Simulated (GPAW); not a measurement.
Runs of GPAW 26.7.0 on HfTaCN. It takes space group R3m (No. 160, trigonal). Conventional cell: a = 3.194 Å, b = 3.194 Å, c = 15.716 Å, α = 90.00°, β = 90.00°, γ = 120.00°. Ta (site symmetry 3m) has 3 C at 2.21 Å and 3 N at 2.28 Å as nearest neighbours. Hf (site symmetry 3m) is surrounded by 3 C at 2.26 Å and 3 N at 2.30 Å. N (site symmetry 3m) is surrounded by 3 Ta at 2.28 Å and 3 Hf at 2.30 Å. C (site symmetry 3m) is surrounded by 3 Ta at 2.21 Å and 3 Hf at 2.26 Å. The cell comes from a database or a generator and needn't be the stable form of this composition.

```csv
task,level,potentials or basis,k mesh,cutoff (eV),maxiter,convergence,band path,band points,mesh quality,gap on the mesh (eV),pressure (GPa),largest force (eV/Å)
single point,LDA,"the program's PAW data sets (release 1.2.1) made for this functional, pw",8 × 8 × 8,600,120,default,-,-,not flagged,none,-17.4,(a)
band structure,PBEsol,"PAW data sets generated in the run's folder for this functional, pw",6 × 6 × 6,800,150,-,"GLB1,BZGX,QFP1Z,LP",60,coarse,-,-7.7,(b)
single point,PBEsol,"PAW data sets generated in the run's folder for this functional, pw",10 × 10 × 10,800,150,-,-,-,not flagged,none,-7.7,0.18
band structure,LDA,"the program's PAW data sets (release 1.2.1) made for this functional, pw",6 × 6 × 6,800,150,-,"GLB1,BZGX,QFP1Z,LP",60,coarse,-,-14.7,0.17
```

Alike in all rows: no spin polarisation; cell as given; smearing fermi-dirac 0.05 eV.

Question: Estimate the missing entries.

Answer: (a) 0.11; (b) 0.22.

Caveats: some runs use coarse meshes; the cutoff is short for stress and forces, so pressures can be off by a GPa or more (some runs); so large a pressure means that the cell lies far from this level's equilibrium, or that cutoff or potentials fall short (some runs).

A k mesh can miss the band edges, and the runs leave out spin-orbit coupling on Hf, Ta.

A gap of «none» marks a metal or a gap under the smearing width.

Not every run made on this cell is shown here.

Wall times with 4 atoms in the input: LDA single point, 2.2 min; LDA band structure, 4.6 min; PBEsol band structure, 5.5 min; PBEsol single point, 9.7 min. They ran on one thread of Arm Neoverse V1 or Arm Neoverse V2. Each time covers all that its run computed. The hosts were shared with other jobs.
